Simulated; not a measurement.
The system is EuAl2Ge2.

```
CELL_PARAMETERS angstrom
4.21400 0.00000 0.00000
-2.10700 3.64943 0.00000
0.00000 0.00000 7.32000
ATOMIC_POSITIONS crystal
Eu 0.00000 0.00000 0.00000
Ge 0.66667 0.33333 0.73160
Ge 0.33333 0.66667 0.26840
Al 0.66667 0.33333 0.36170
Al 0.33333 0.66667 0.63830
```

```yaml
Program: an electronic-structure code
Task: relaxation of cell and atoms
Functional: RPBE
Dispersion: D3(BJ)
Potentials_or_basis: built-in PAW
Cutoff: "420 eV (not typed: the program's choice for these potentials)"
k_mesh: 7 × 7 × 4
Occupations: fermi-dirac, width 0.05 eV
Spin: collinear spin, ferromagnetic start
Starting_moments: "[7.0, 0.0, 0.0, 0.0, 0.0] μB"
```

At the start: volume 22.51 Å³/atom.

Q: Where does the relaxation end?

A: It ends after 9 steps and the volume is 17.91 Å³/atom (-20.5 %); space group P-3m1 (No. 164, to 0.05 Å); moment 6.81 μB per cell.

The path:
```tsv
step	energy change (eV)	largest force (eV/Å)	volume (Å³)
1	0.0000	0.3302	112.57
2	-0.9504	0.2848	100.58
3	-1.3272	0.1309	91.16
4	-1.3557	0.0810	89.27
5	-1.3568	0.0102	89.59
6	-1.3568	0.0058	89.60
7	-1.3523	0.0055	89.60
8	-1.3523	0.0003	89.55
9	-1.3523	0.0003	89.55
```

Final structure:
```
Eu Ge Al
1.0
     4.01826    0.00000    0.00000
    -2.00913    3.47991    0.00000
     0.00000    0.00000    6.40409
Eu Ge Al
1 2 2
Direct
  0.00000 0.00000 0.00000
  0.66667 0.33333 0.75193
  0.33333 0.66667 0.24807
  0.66667 0.33333 0.36052
  0.33333 0.66667 0.63948
```

Caveat: the electronic state changed during the relaxation; the volume moved by over 15 %; the plane-wave basis is chosen anew once the cell has moved, so the energies of steps on either side of that aren't comparable; the volume moved by -20 % from the deposited cell, more than functionals usually miss; without U or exact exchange the f levels are misplaced, which can shift volumes; pairwise dispersion overbinds metals, which lowers pressure and volume; the PAW data sets come from PBE, with cores solved anew for the run's functional, which leaves a small shift of forces and pressure.

Run time: the RPBE+D3(BJ) cell relaxation behind this (5 atoms in its input) took 72 s (wall time) on 2 threads of Intel Xeon Platinum 8488C (Sapphire Rapids), with a peak memory of 0.59 GiB. The command was `dft run input.yaml --threads 2 --pin off --max-ram 5632MiB --backend cpu --events-out ev --progress --plain --runs-dir out`. The host was shared, and the program was a development build.
